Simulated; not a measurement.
# HgTe: the cost of one run

Method: DFT PBEsol, scalar-relativistic, plane waves, PAW.

3 further runs of the same task are left out: 3 set aside as unsound or not needed.

### 1 Starting point

The structure is cubic, space group F-43m (No. 216). The conventional cell has a = 6.512 Å, b = 6.512 Å, c = 6.512 Å, α = 90.00°, β = 90.00°, γ = 90.00°. Hg (site symmetry -43m) is surrounded by 4 Te at 2.82 Å. Te (site symmetry -43m) has 4 Hg at 2.82 Å in its first shell of neighbours.

Coordinates:

```
CELL_PARAMETERS angstrom
0.00000 3.25589 3.25589
3.25589 0.00000 3.25589
3.25589 3.25589 0.00000
ATOMIC_POSITIONS crystal
Hg 0.00000 0.00000 0.00000
Te 0.75000 0.75000 0.75000
```

It is the result of an earlier relaxation at this level (volume 34.51 Å³/atom; gap on the mesh: none (metal)).

### 2 Zero of energy

Reference values: F = -20569.8151 eV; pressure -0.04 GPa; largest force 0.000 eV/Å; gap on the mesh none (metal). It was computed beforehand with the settings of the runs below.

### 3 The disturbance

All atoms moved at random, sigma 0.4 Å a component. Displacements in the unstrained cell, with the mean shift removed:

| atom | ux (Å) | uy (Å) | uz (Å) |
| --- | --- | --- | --- |
| Hg1 | -0.157 | -0.096 | -0.425 |
| Te2 | 0.157 | 0.096 | 0.425 |

### 4 Single point of the disturbed structure

input.yaml reads:

```yaml
crystal:
  lattice:
    - [0.0, 3.2558862265, 3.2558862265]
    - [3.2558862265, 0.0, 3.2558862265]
    - [3.2558862265, 3.2558862265, 0.0]
  atoms:
    - { symbol: Hg, position: [-0.0560229259, -0.0746269853, 0.0265522023] }
    - { symbol: Te, position: [0.8060229259, 0.8246269853, 0.7234477977] }
basis:
  ecutwfc: 420
kpoints:
  mp_grid: { grid: [10, 10, 10] }
hamiltonian:
  xc: pbesol
scf:
  occupations: { method: gaussian, width: 0.15 }
output:
  forces: true
  stress: true
  eigenvalues: true
```

On the command line:

```sh
$ dft run input.yaml --threads 2 --pin off --max-ram 5120MiB --backend cpu --events-out ev --progress --plain --runs-dir out
```

Q: Estimate wall time and peak memory on 2 threads of Intel Xeon 6975P-C (Granite Rapids), shared host.

About 15 s, with a peak of 0.97 GiB.
